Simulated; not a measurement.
# Al3Cu: a trial structure relaxed, part 2 of 3

Where does this trial cell of Al3Cu go when cell and atoms are let free, and does the end survive a random kick?

DFT PBE, scalar-relativistic, plane waves, PAW.

### 5 Random kick, then relaxation

Atoms are moved at random (σ = 0.1 Å a coordinate) and the cell is strained at random (σ = 1.5 % a component).

input.yaml

```yaml
crystal:
  lattice:
    - [-0.0572802277, -2.7712734071, -0.0272173569]
    - [-5.6810357184, -0.1145604554, -0.0105759854]
    - [-0.0144810381, -0.0745340632, -7.6987628668]
  atoms:
    - { symbol: Al, position: [0.9611204202, 0.971413108, 0.5295743254] }
    - { symbol: Al, position: [1.0611823701, 0.4455707267, 0.5157754891] }
    - { symbol: Al, position: [0.4981595528, 0.7833179447, 0.7804622623] }
    - { symbol: Al, position: [0.5237836074, 0.2662083487, 0.7666048764] }
    - { symbol: Al, position: [0.52114661, 0.7496482702, 0.2261591879] }
    - { symbol: Al, position: [0.4691898106, 0.2925924445, 0.196775551] }
    - { symbol: Cu, position: [-0.0301370221, 0.4962946709, 0.9948894843] }
    - { symbol: Cu, position: [-0.004445349, -0.0050455136, 0.9897588236] }
basis:
  ecutwfc: 420
kpoints:
  mp_grid: { grid: [8, 4, 4] }
hamiltonian:
  xc: pbe
scf:
  occupations: { method: gaussian, width: 0.2 }
  lower_state_search: "off"
output:
  forces: true
  stress: true
  eigenvalues: true
relax:
  adjacent_minimum: "off"
  f_tol: 0.025
  max_steps: 60
  cell: { stress_tol: 0.25 }
```

Launch:

```
$ dft run input.yaml --threads 1 --pin off --max-ram 2560MiB --backend cpu --events-out ev --progress --plain --runs-dir out
```

The program printed:

```text
Warning: RAYON_NUM_THREADS=1 ignored (pool sized by the plan → 1); use --threads N
[... 9 set-up lines as earlier in the session ...]
Crystal: 8 atoms, lattice volume = 121.145 Å³
Basis set: ecut = 420 eV, 2381 PW (Γ), exchange–correlation on 40×80×108 points (8 copies of the dense FFT grid, shifted against one another)
Bands: 36, of which v1, the nominal top of the filled ones, is band 28 counted from 1 (27 counted from 0)
Symmetry: 1 space group operations
Space group: P1 (ITA 1), of the structure as read, at distance tolerance 4.9e-5 Å
k-points: 68 of 128 (time reversal used)
[... 8 set-up lines as earlier in the session ...]
SCF iter   1: F=—  HF=-16475.130769 eV  |F-HF|=—  |Δ(HF+E_count)|=         —  Δρ=1.87e-3  dr2=1.35e-2  ethr=1.77e-3  ⟨swp⟩=7.6  Hψ=11501  notcnv=0
preconditioner: auto → Kerker (q_TF=auto, 2.399 Å⁻¹)  [metal: Δε(μ)=0.011 eV  Ē_g=7.022 eV  σ=0.200 eV  W_gap=0.03  n_scr=24 (ndim 8)  ℏωp=21.3 eV  f_vac=0.000  D(μ)=3.26/eV (n_scr^D=14)]
SCF iter   2: F=—  HF=-16475.130811 eV  |F-HF|=—  |Δ(HF+E_count)|=   4.12e-5  Δρ=1.18e-3  dr2=6.83e-3  ethr=2.41e-5  ⟨swp⟩=1.8  Hψ=3220  notcnv=0
SCF iter   3: F=—  HF=-16475.130060 eV  |F-HF|=—  |Δ(HF+E_count)|=   7.50e-4  Δρ=7.34e-4  dr2=6.30e-4  ethr=1.22e-5  ⟨swp⟩=2.0  Hψ=2715  notcnv=0
SCF iter   4: F=—  HF=-16475.129963 eV  |F-HF|=—  |Δ(HF+E_count)|=   9.74e-5  Δρ=3.70e-4  dr2=1.25e-4  ethr=1.13e-6  ⟨swp⟩=2.0  Hψ=3772  notcnv=0
SCF iter   5: F=—  HF=-16475.129937 eV  |F-HF|=—  |Δ(HF+E_count)|=   2.64e-5  Δρ=8.30e-5  dr2=1.31e-5  ethr=2.23e-7  ⟨swp⟩=2.0  Hψ=3192  notcnv=0
SCF iter   6: F=—  HF=-16475.129884 eV  |F-HF|=—  |Δ(HF+E_count)|=   5.29e-5  Δρ=1.70e-5  dr2=7.25e-7  ethr=2.33e-8  ⟨swp⟩=2.5  Hψ=3626  notcnv=0
SCF iter   7: F=—  HF=-16475.129884 eV  |F-HF|=—  |Δ(HF+E_count)|=   7.90e-8  Δρ=9.06e-6  dr2=1.36e-7  ethr=1.29e-9  ⟨swp⟩=2.4  Hψ=3609  notcnv=0
SCF iter   8: F=-16475.129884 eV  HF=-16475.129884 eV  |F-HF|=7.32e-8  |Δ(HF+E_count)|=   1.27e-8  Δρ=5.83e-6  dr2=4.83e-8  ethr=1.79e-10  ⟨swp⟩=8.5  Hψ=9968  notcnv=0
SCF 1 converged in 8 iterations: F = -16475.129884 eV  dr2 = 4.83e-8
relax step   1: F+E_penalty+E_count = -16475.12988359 eV  Δ(F+E_penalty+E_count) = +0.000e0 eV  max|allowed force component| = 1.665e0 eV/Å  Δτ_max = 0.0000 Å  P = +4.264 GPa  Ω = 121.145 Å³  (8 SCF iters, dr2 threshold 1.00e-7 eV, accepted)
Crystal: 8 atoms, lattice volume = 118.713 Å³
Basis set: ecut = 420 eV, 2349 PW (Γ), exchange–correlation on 40×80×108 points (8 copies of the dense FFT grid, shifted against one another)
[... 2 set-up lines as earlier in the session ...]
iter 1 solved again at ethr=1.21e-3 eV; its pass at ethr=3.10e-3 eV (dr2=6.80e-1 eV) is discarded
SCF iter   1: F=—  HF=-16475.912484 eV  |F-HF|=—  |Δ(HF+E_count)|=         —  Δρ=1.40e-2  dr2=6.97e-1  ethr=1.21e-3  ⟨swp⟩=1.0  Hψ=13771  notcnv=0
preconditioner: auto → Kerker (q_TF=auto, 2.407 Å⁻¹)  [metal: Δε(μ)=0.003 eV  Ē_g=6.975 eV  σ=0.200 eV  W_gap=0.01  n_scr=24 (ndim 8)  ℏωp=21.6 eV  f_vac=0.000  D(μ)=3.28/eV (n_scr^D=16)]
SCF iter   2: F=—  HF=-16475.824180 eV  |F-HF|=—  |Δ(HF+E_count)|=   8.83e-2  Δρ=7.03e-3  dr2=2.59e-1  ethr=1.21e-3  ⟨swp⟩=1.0  Hψ=2448  notcnv=0
SCF iter   3: F=—  HF=-16475.781765 eV  |F-HF|=—  |Δ(HF+E_count)|=   4.24e-2  Δρ=7.36e-3  dr2=5.84e-2  ethr=4.63e-4  ⟨swp⟩=2.0  Hψ=3614  notcnv=0
SCF iter   4: F=—  HF=-16475.770156 eV  |F-HF|=—  |Δ(HF+E_count)|=   1.16e-2  Δρ=9.00e-4  dr2=1.58e-3  ethr=1.04e-4  ⟨swp⟩=2.0  Hψ=3414  notcnv=0
SCF iter   5: F=—  HF=-16475.769807 eV  |F-HF|=—  |Δ(HF+E_count)|=   3.49e-4  Δρ=1.27e-4  dr2=2.40e-5  ethr=2.82e-6  ⟨swp⟩=2.4  Hψ=3927  notcnv=0
SCF iter   6: F=—  HF=-16475.769799 eV  |F-HF|=—  |Δ(HF+E_count)|=   7.40e-6  Δρ=5.98e-5  dr2=4.63e-6  ethr=4.29e-8  ⟨swp⟩=2.0  Hψ=3459  notcnv=0
SCF iter   7: F=—  HF=-16475.769799 eV  |F-HF|=—  |Δ(HF+E_count)|=   1.64e-7  Δρ=7.35e-5  dr2=4.28e-6  ethr=8.27e-9  ⟨swp⟩=2.0  Hψ=4156  notcnv=0
SCF iter   8: F=-16475.769798 eV  HF=-16475.769799 eV  |F-HF|=4.43e-7  |Δ(HF+E_count)|=   9.49e-7  Δρ=2.02e-5  dr2=3.41e-7  ethr=1.43e-9  ⟨swp⟩=7.6  Hψ=11642  notcnv=0
SCF 2 converged in 8 iterations: F = -16475.769798 eV  dr2 = 3.41e-7
relax step   2: F+E_penalty+E_count = -16475.76979809 eV  Δ(F+E_penalty+E_count) = -6.399e-1 eV  max|allowed force component| = 8.770e-1 eV/Å  Δτ_max = 0.1947 Å  P = +3.131 GPa  Ω = 118.713 Å³  energy of the carried Pulay correction = +1.031e-3 eV  (8 SCF iters, dr2 threshold 8.00e-7 eV, accepted)
Crystal: 8 atoms, lattice volume = 122.859 Å³
Basis set: ecut = 420 eV, 2407 PW (Γ), exchange–correlation on 40×80×108 points (8 copies of the dense FFT grid, shifted against one another)
iter 1 solved again at ethr=4.88e-4 eV; its pass at ethr=3.10e-3 eV (dr2=2.73e-1 eV) is discarded
SCF iter   1: F=—  HF=-16476.106456 eV  |F-HF|=—  |Δ(HF+E_count)|=         —  Δρ=1.42e-2  dr2=2.73e-1  ethr=4.88e-4  ⟨swp⟩=1.0  Hψ=13921  notcnv=0
preconditioner: auto → Kerker (q_TF=auto, 2.393 Å⁻¹)  [metal: Δε(μ)=0.024 eV  Ē_g=6.965 eV  σ=0.200 eV  W_gap=0.07  n_scr=22 (ndim 8)  ℏωp=21.2 eV  f_vac=0.000  D(μ)=2.99/eV (n_scr^D=14)]
SCF iter   2: F=—  HF=-16476.069670 eV  |F-HF|=—  |Δ(HF+E_count)|=   3.68e-2  Δρ=5.57e-3  dr2=5.36e-2  ethr=4.88e-4  ⟨swp⟩=2.2  Hψ=3260  notcnv=0
SCF iter   3: F=—  HF=-16476.058725 eV  |F-HF|=—  |Δ(HF+E_count)|=   1.09e-2  Δρ=3.91e-3  dr2=2.41e-2  ethr=9.58e-5  ⟨swp⟩=2.1  Hψ=3457  notcnv=0
SCF iter   4: F=—  HF=-16476.055092 eV  |F-HF|=—  |Δ(HF+E_count)|=   3.63e-3  Δρ=9.49e-4  dr2=9.45e-4  ethr=4.30e-5  ⟨swp⟩=2.2  Hψ=3403  notcnv=0
SCF iter   5: F=—  HF=-16476.054971 eV  |F-HF|=—  |Δ(HF+E_count)|=   1.21e-4  Δρ=1.45e-4  dr2=2.29e-5  ethr=1.69e-6  ⟨swp⟩=2.3  Hψ=4288  notcnv=0
SCF iter   6: F=—  HF=-16476.055371 eV  |F-HF|=—  |Δ(HF+E_count)|=   4.00e-4  Δρ=1.09e-4  dr2=8.73e-6  ethr=4.08e-8  ⟨swp⟩=2.0  Hψ=4054  notcnv=0
SCF iter   7: F=—  HF=-16476.055371 eV  |F-HF|=—  |Δ(HF+E_count)|=   1.13e-7  Δρ=5.44e-5  dr2=2.71e-6  ethr=1.56e-8  ⟨swp⟩=2.0  Hψ=4037  notcnv=0
SCF iter   8: F=-16476.055371 eV  HF=-16476.055371 eV  |F-HF|=2.29e-7  |Δ(HF+E_count)|=   4.12e-7  Δρ=1.36e-5  dr2=1.94e-7  ethr=1.43e-9  ⟨swp⟩=7.5  Hψ=11900  notcnv=0
SCF 3 converged in 8 iterations: F = -16476.055371 eV  dr2 = 1.94e-7
relax step   3: F+E_penalty+E_count = -16476.05537056 eV  Δ(F+E_penalty+E_count) = -2.856e-1 eV  max|allowed force component| = 8.620e-2 eV/Å  Δτ_max = 0.2000 Å  P = -1.676 GPa  Ω = 122.859 Å³  energy of the carried Pulay correction = -7.144e-4 eV  (8 SCF iters, dr2 threshold 8.00e-7 eV, accepted)
Crystal: 8 atoms, lattice volume = 120.687 Å³
Basis set: ecut = 420 eV, 2391 PW (Γ), exchange–correlation on 40×80×108 points (8 copies of the dense FFT grid, shifted against one another)
iter 1 solved again at ethr=9.41e-5 eV; its pass at ethr=3.10e-3 eV (dr2=5.27e-2 eV) is discarded
SCF iter   1: F=—  HF=-16476.079055 eV  |F-HF|=—  |Δ(HF+E_count)|=         —  Δρ=6.93e-3  dr2=5.35e-2  ethr=9.41e-5  ⟨swp⟩=1.0  Hψ=13145  notcnv=0
preconditioner: auto → Kerker (q_TF=auto, 2.401 Å⁻¹)  [metal: Δε(μ)=0.040 eV  Ē_g=6.909 eV  σ=0.200 eV  W_gap=0.11  n_scr=22 (ndim 8)  ℏωp=21.4 eV  f_vac=0.000  D(μ)=2.62/eV (n_scr^D=14)]
SCF iter   2: F=—  HF=-16476.072627 eV  |F-HF|=—  |Δ(HF+E_count)|=   6.43e-3  Δρ=1.26e-3  dr2=3.49e-3  ethr=9.41e-5  ⟨swp⟩=2.0  Hψ=3113  notcnv=0
SCF iter   3: F=—  HF=-16476.071466 eV  |F-HF|=—  |Δ(HF+E_count)|=   1.16e-3  Δρ=1.15e-3  dr2=2.66e-3  ethr=6.23e-6  ⟨swp⟩=2.0  Hψ=3462  notcnv=0
SCF iter   4: F=—  HF=-16476.071101 eV  |F-HF|=—  |Δ(HF+E_count)|=   3.65e-4  Δρ=2.25e-4  dr2=8.94e-5  ethr=4.75e-6  ⟨swp⟩=2.3  Hψ=3433  notcnv=0
SCF iter   5: F=—  HF=-16476.071508 eV  |F-HF|=—  |Δ(HF+E_count)|=   4.07e-4  Δρ=3.67e-5  dr2=2.11e-6  ethr=1.60e-7  ⟨swp⟩=2.4  Hψ=3952  notcnv=0
SCF iter   6: F=-16476.071509 eV  HF=-16476.071509 eV  |F-HF|=1.23e-7  |Δ(HF+E_count)|=   1.12e-6  Δρ=1.48e-5  dr2=2.65e-7  ethr=1.43e-9  ⟨swp⟩=7.1  Hψ=11415  notcnv=0
SCF 4 converged in 6 iterations: F = -16476.071509 eV  dr2 = 2.65e-7
relax step   4: F+E_penalty+E_count = -16476.07150918 eV  Δ(F+E_penalty+E_count) = -1.614e-2 eV  max|allowed force component| = 8.861e-3 eV/Å  Δτ_max = 0.0220 Å  P = +0.082 GPa  Ω = 120.687 Å³  energy of the carried Pulay correction = +1.923e-4 eV  (6 SCF iters, dr2 threshold 8.00e-7 eV, accepted)
Crystal: 8 atoms, lattice volume = 120.654 Å³
Basis set: ecut = 420 eV, 2393 PW (Γ), exchange–correlation on 40×80×108 points (8 copies of the dense FFT grid, shifted against one another)
iter 1 solved again at ethr=9.83e-7 eV; its pass at ethr=3.10e-3 eV (dr2=5.51e-4 eV) is discarded
SCF iter   1: F=—  HF=-16476.072514 eV  |F-HF|=—  |Δ(HF+E_count)|=         —  Δρ=6.12e-4  dr2=5.53e-4  ethr=9.83e-7  ⟨swp⟩=2.0  Hψ=14631  notcnv=0
preconditioner: auto → Kerker (q_TF=auto, 2.401 Å⁻¹)  [metal: Δε(μ)=0.049 eV  Ē_g=6.966 eV  σ=0.200 eV  W_gap=0.14  n_scr=22 (ndim 8)  ℏωp=21.4 eV  f_vac=0.000  D(μ)=2.55/eV (n_scr^D=10)]
SCF iter   2: F=—  HF=-16476.072448 eV  |F-HF|=—  |Δ(HF+E_count)|=   6.58e-5  Δρ=3.71e-4  dr2=2.23e-4  ethr=9.83e-7  ⟨swp⟩=1.0  Hψ=2448  notcnv=0
SCF iter   3: F=—  HF=-16476.072820 eV  |F-HF|=—  |Δ(HF+E_count)|=   3.72e-4  Δρ=2.09e-4  dr2=3.85e-5  ethr=3.99e-7  ⟨swp⟩=2.2  Hψ=3523  notcnv=0
SCF iter   4: F=—  HF=-16476.072812 eV  |F-HF|=—  |Δ(HF+E_count)|=   8.55e-6  Δρ=3.15e-5  dr2=7.25e-7  ethr=6.88e-8  ⟨swp⟩=2.0  Hψ=3425  notcnv=0
iter 5 did not close the SCF: its close was put off for the readings that it lacked (scf_convergence_deferred on its scf_iter line)
SCF iter   5: F=-16476.072812 eV  HF=-16476.072812 eV  |F-HF|=3.26e-8  |Δ(HF+E_count)|=   1.93e-7  Δρ=5.18e-6  dr2=3.59e-8  ethr=1.29e-9  ⟨swp⟩=2.1  Hψ=3682  notcnv=0
SCF iter   6: F=-16476.072812 eV  HF=-16476.072812 eV  |F-HF|=1.42e-9  |Δ(HF+E_count)|=   3.30e-9  Δρ=1.32e-6  dr2=3.06e-9  ethr=6.41e-11  ⟨swp⟩=3.2  Hψ=8354  notcnv=0
SCF 5 converged in 6 iterations: F = -16476.072812 eV  dr2 = 3.06e-9
relax step   5: F+E_penalty+E_count = -16476.07281161 eV  Δ(F+E_penalty+E_count) = -1.302e-3 eV  max|allowed force component| = 5.053e-3 eV/Å  Δτ_max = 0.0032 Å  P = +0.039 GPa  Ω = 120.654 Å³  energy of the carried Pulay correction = +2.064e-4 eV  (6 SCF iters, dr2 threshold 4.35e-7 eV, accepted)
Crystal: 8 atoms, lattice volume = 120.729 Å³
iter 1 solved again at ethr=1.15e-7 eV; its pass at ethr=3.10e-3 eV (dr2=6.44e-5 eV) is discarded
SCF iter   1: F=—  HF=-16476.072694 eV  |F-HF|=—  |Δ(HF+E_count)|=         —  Δρ=2.14e-4  dr2=5.43e-5  ethr=1.15e-7  ⟨swp⟩=3.0  Hψ=12865  notcnv=0
preconditioner: auto → Kerker (q_TF=auto, 2.400 Å⁻¹)  [metal: Δε(μ)=0.019 eV  Ē_g=6.962 eV  σ=0.200 eV  W_gap=0.05  n_scr=22 (ndim 8)  ℏωp=21.4 eV  f_vac=0.000  D(μ)=2.59/eV (n_scr^D=10)]
SCF iter   2: F=—  HF=-16476.073094 eV  |F-HF|=—  |Δ(HF+E_count)|=   4.00e-4  Δρ=1.20e-4  dr2=1.73e-5  ethr=9.70e-8  ⟨swp⟩=1.1  Hψ=2470  notcnv=0
SCF iter   3: F=—  HF=-16476.073092 eV  |F-HF|=—  |Δ(HF+E_count)|=   2.36e-6  Δρ=9.95e-5  dr2=8.67e-6  ethr=3.09e-8  ⟨swp⟩=2.2  Hψ=3844  notcnv=0
iter 4 did not close the SCF: its close was put off for the readings that it lacked (scf_convergence_deferred on its scf_iter line)
SCF iter   4: F=-16476.073090 eV  HF=-16476.073090 eV  |F-HF|=5.14e-8  |Δ(HF+E_count)|=   2.15e-6  Δρ=1.22e-5  dr2=1.15e-7  ethr=1.55e-8  ⟨swp⟩=2.1  Hψ=3435  notcnv=0
iter 5 did not close the SCF: its close was put off for the readings that it lacked (scf_convergence_deferred on its scf_iter line)
SCF iter   5: F=-16476.073090 eV  HF=-16476.073090 eV  |F-HF|=5.81e-8  |Δ(HF+E_count)|=   2.11e-8  Δρ=5.72e-6  dr2=2.82e-8  ethr=2.06e-10  ⟨swp⟩=2.1  Hψ=4277  notcnv=0
SCF iter   6: F=-16476.073090 eV  HF=-16476.073090 eV  |F-HF|=7.13e-10  |Δ(HF+E_count)|=   4.77e-9  Δρ=5.17e-7  dr2=3.24e-10  ethr=5.03e-11  ⟨swp⟩=2.4  Hψ=8408  notcnv=0
SCF 6 converged in 6 iterations: F = -16476.073090 eV  dr2 = 3.24e-10
relax step   6: F+E_penalty+E_count = -16476.07308982 eV  Δ(F+E_penalty+E_count) = -2.782e-4 eV  max|allowed force component| = 1.084e-3 eV/Å  Δτ_max = 0.0014 Å  P = +0.001 GPa  Ω = 120.729 Å³  energy of the carried Pulay correction = +1.748e-4 eV  (6 SCF iters, dr2 threshold 1.79e-7 eV, accepted)
[... 1 set-up line as earlier in the session ...]
iter 1 solved again at ethr=1.01e-6 eV; its pass at ethr=3.10e-3 eV (dr2=5.68e-4 eV) is discarded
SCF iter   1: F=—  HF=-16476.072629 eV  |F-HF|=—  |Δ(HF+E_count)|=         —  Δρ=2.88e-4  dr2=2.23e-6  ethr=1.01e-6  ⟨swp⟩=2.6  Hψ=15304  notcnv=0
preconditioner: auto → Kerker (q_TF=auto, 2.400 Å⁻¹)  [metal: Δε(μ)=0.000 eV  Ē_g=6.963 eV  σ=0.200 eV  W_gap=0.00  n_scr=22 (ndim 8)  ℏωp=21.4 eV  f_vac=0.000  D(μ)=2.59/eV (n_scr^D=10)]
SCF iter   2: F=—  HF=-16476.073218 eV  |F-HF|=—  |Δ(HF+E_count)|=   5.89e-4  Δρ=1.47e-4  dr2=6.99e-7  ethr=3.98e-9  ⟨swp⟩=2.0  Hψ=3885  notcnv=0
SCF iter   3: F=—  HF=-16476.073279 eV  |F-HF|=—  |Δ(HF+E_count)|=   6.11e-5  Δρ=1.61e-5  dr2=1.42e-7  ethr=1.25e-9  ⟨swp⟩=2.1  Hψ=3254  notcnv=0
iter 4 did not close the SCF: its close was put off for the readings that it lacked (scf_convergence_deferred on its scf_iter line)
SCF iter   4: F=-16476.073279 eV  HF=-16476.073279 eV  |F-HF|=9.42e-10  |Δ(HF+E_count)|=   1.05e-7  Δρ=8.73e-7  dr2=4.42e-10  ethr=2.53e-10  ⟨swp⟩=2.0  Hψ=3490  notcnv=0
iter 5 did not close the SCF: its close was put off for the readings that it lacked (scf_convergence_deferred on its scf_iter line)
SCF iter   5: F=-16476.073279 eV  HF=-16476.073279 eV  |F-HF|=1.01e-9  |Δ(HF+E_count)|=  4.04e-10  Δρ=7.66e-7  dr2=1.63e-10  ethr=1.00e-12  ⟨swp⟩=2.0  Hψ=4360  notcnv=0
SCF iter   6: F=-16476.073279 eV  HF=-16476.073279 eV  |F-HF|=2.91e-11  |Δ(HF+E_count)|=  9.82e-10  Δρ=2.37e-7  dr2=4.26e-11  ethr=1.00e-12  ⟨swp⟩=2.6  Hψ=7521  notcnv=0
SCF 7 converged in 6 iterations: F = -16476.073279 eV  dr2 = 4.26e-11
relax step   7: F+E_penalty+E_count = -16476.07327930 eV  Δ(F+E_penalty+E_count) = -1.895e-4 eV  max|allowed force component| = 1.088e-3 eV/Å  Δτ_max = 0.0000 Å  P = +0.008 GPa  Ω = 120.729 Å³  stress off target by 3.24e-2 GPa  SCF on the basis re-selected at this cell (its energy is not comparable with the rows above)  (6 SCF iters)
basis re-selected at this cell: Δ(F+E_penalty+E_count) = -1.895e-4 eV, ΔP = +0.007 GPa vs the last step (what re-selecting the basis moved, of the pressure what is left beyond the Pulay correction that the steps carried, after the strain that the cell walked since its last selection, with what the two solves' SCF thresholds leave and, on support functions, any second-order correction that the steps lacked; it is no measure of the basis error at this ecutwfc). This SCF's stress stands 3.24e-2 GPa from its target on what of the cell is left free (relax.cell.stress_tol is 2.50e-1 GPa) and its largest allowed force component is 1.09e-3 eV/Å (relax.f_tol is 2.50e-2 eV/Å): within both
SCF converged after 6 iterations
Free energy (F): -16476.073279 eV
Harris-Foulkes:  -16476.073279 eV  (|F-HF|=2.91e-11)
Internal energy: -16476.021490 eV  (E = F + TS)
E sigma→0 (E₀):  -16476.047385 eV
Entropy (-TS):   -0.051789 eV (-6.474 meV/atom)
Fermi energy:    9.932603 eV
--- Per-component energies (eV) ---
  E_band       = -914.654630
  E_kinetic    = 737.505904
  E_local      = -15093.988812  (includes V_loc(G=0)·N_el)
  E_nonlocal   = 835.549654
  E_hartree    = 6965.371097
  E_xc         = -418.914407
  E_vxc        = -406.787243  (∫ρ·V_xc dr)
  E_paw        = -6125.411552  (= ΣΔE_a)
  E_vpaw       = -917.675853  (= ΣTr[D̂ρ^β])
  E_aug_tail   = 0.000546  (compensation charges beyond the density's cutoff)
  E_ewald      = -3376.133920
  E_smearing   = -0.051789  (= −TS)
  E_closure    = 0.000000  (closes the sum)
  Σ components = -16476.073279   (vs F -16476.073279, Δ=0.00e0)
--- Forces (eV/Å), atoms counted from 1 ---
  atom   1  Al    -0.00009184     0.00043099     0.00016801
  atom   2  Al    -0.00043798     0.00035411     0.00008022
  atom   3  Al    -0.00040413     0.00013836     0.00091715
  atom   4  Al    -0.00028913     0.00003103     0.00076644
  atom   5  Al    -0.00033606     0.00010212    -0.00108775
  atom   6  Al     0.00026753     0.00010900    -0.00089159
  atom   7  Cu     0.00049192    -0.00061619     0.00006737
  atom   8  Cu     0.00079973    -0.00054936    -0.00001991
  max |Σ_I F_I| component: 6.87e-8 eV/Å
--- Stress (GPa, compression-positive) ---
        0.006767      -0.016811       0.007634
       -0.016811      -0.005167      -0.009494
        0.007634      -0.009494       0.022165
  P = ⅓ Tr σ = 0.0079 GPa (0.079 kbar)
--- Band table (eV; the first three rows and the last of 68) ---
  k-point 0: bands = ["-103.5849", "-103.5841", "-60.9840", "-60.9829", "-60.9374", "-60.9241", "-60.9124", "-60.9114", "-1.0937", "1.2540", "1.5978", "3.2150", "3.2992", "4.2496", "5.2874", "5.5663", "5.5839", "5.6829", "5.8375", "6.2832", "6.3885", "6.4645", "6.5295", "6.6058", "6.8325", "7.4032", "7.8998", "8.1533", "10.4179", "12.3889", "13.4361", "13.6224", "14.7471", "15.5412", "16.0650", "17.3056"]
  k-point 1: bands = ["-103.5849", "-103.5841", "-60.9840", "-60.9829", "-60.9374", "-60.9241", "-60.9124", "-60.9114", "-0.9358", "0.3307", "2.7884", "3.3687", "3.3880", "4.1224", "4.5543", "5.4401", "5.5983", "5.6496", "5.7428", "6.3884", "6.4645", "6.5295", "6.6058", "6.8325", "6.9138", "7.0880", "7.9758", "8.0766", "11.0949", "11.5557", "11.9665", "15.6942", "15.8105", "16.0626", "16.3136", "16.9339"]
  k-point 2: bands = ["-103.5849", "-103.5841", "-60.9840", "-60.9829", "-60.9374", "-60.9241", "-60.9124", "-60.9114", "-0.5290", "-0.3827", "3.5268", "3.8022", "3.8476", "3.9411", "4.1791", "4.4324", "5.5276", "5.5937", "5.7618", "6.3883", "6.4645", "6.5175", "6.5294", "6.6058", "6.8325", "7.3053", "8.7354", "8.7451", "9.7813", "10.4146", "13.9446", "15.4072", "16.0614", "16.0650", "16.2674", "17.5370"]
  k-point 67: bands = ["-103.5830", "-103.5829", "-60.9815", "-60.9814", "-60.9358", "-60.9358", "-60.9288", "-60.9287", "4.6642", "4.6645", "4.7377", "4.7377", "5.0442", "5.0445", "5.1117", "5.1120", "6.1487", "6.1489", "6.2689", "6.2691", "6.3083", "6.3086", "6.7108", "6.7113", "7.6440", "7.6441", "10.4554", "10.4556", "10.4969", "10.4971", "11.0319", "11.0321", "11.5912", "11.5913", "13.9724", "13.9725"]
--- Relaxed structure (6 steps of the walk, 6 accepted, 1 SCFs on fresh bases) ---
  F+E_penalty+E_count = -16476.07327930 eV   max|allowed force component| = 1.088e-3 eV/Å   (the final SCF, on the basis selected at the relaxed cell)
  cell:  # Å, volume = 120.7290 Å³
    - [-0.001980091296566075, -2.741677060442809, -0.0005069388202968116]
    - [-5.746475832431959, 0.0013725927545576045, 0.0004964108641121751]
    - [0.0003064380434795004, 9.624231320819188e-5, -7.662906953471304]
  atoms:
    - { symbol: Al, position: [1.0001673858250677, 0.999935095761425, 0.500001825557854] }
    - { symbol: Al, position: [1.0001472906265, 0.49993791349160777, 0.5000031028395796] }
    - { symbol: Al, position: [0.5000301120925037, 0.7499825094948448, 0.7756720403426681] }
    - { symbol: Al, position: [0.5000159499768273, 0.249983844939041, 0.7756546065379375] }
    - { symbol: Al, position: [0.49993713948394297, 0.7500191511081562, 0.22432519047259605] }
    - { symbol: Al, position: [0.49993825249780505, 0.25003260443797237, 0.22434381329312708] }
    - { symbol: Cu, position: [-0.0001212067593915627, 0.5000363953715252, 0.9999990939486731] }
    - { symbol: Cu, position: [-0.00011492374325638021, 7.248549542696826e-5, 1.0000003270075644] }
```

It took 3.5 min on 1 thread of Arm Neoverse V2, shared host; peak memory 0.49 GiB.

Relaxation path:

```
step  E - E(step 1) (eV/cell)  largest force component (eV/Å)  pressure (GPa)  volume (Å³)
   1                   0.0000                          1.6651            4.26       121.14
   2                  -0.6399                          0.8770            3.13       118.71
   3                  -0.9255                          0.0862           -1.68       122.86
   4                  -0.9416                          0.0089            0.08       120.69
   5                  -0.9429                          0.0051            0.04       120.65
   6                  -0.9432                          0.0011            0.00       120.73
   7                  -0.9434                          0.0011            0.01       120.73
```

Step 1 is the start. Step 7 repeats the geometry before it on a plane-wave basis chosen anew for that cell, so its energy need not be comparable with the rows above.

|  | before | after | change |
| --- | --- | --- | --- |
| a (Å) | 2.772 | 2.742 | -1.1 % |
| b (Å) | 5.682 | 5.746 | +1.1 % |
| c (Å) | 7.699 | 7.663 | -0.5 % |
| α (°) | 89.77 | 90.01 | +0.3 % |
| β (°) | 88.88 | 89.99 | +1.2 % |
| γ (°) | 87.66 | 89.97 | +2.6 % |
| volume (Å³/atom) | 15.14 | 15.09 | -0.3 % |
| shortest distance (Å) | 2.369 | 2.626 | +10.8 % |
| space group (0.01 Å) | P1 | Pmmm | changed |

Change from the reference: -3.8 meV/atom, +0.1 % in volume. At a tolerance of 0.1 Å, which suits this loose relaxation, its space group is Pmmm. The end is relaxed again on a finer mesh, to see whether the gain is real. In a metal a coarse mesh leaves noise of tens of meV/atom between unlike cells.

(Continued in part 3 of 3.)
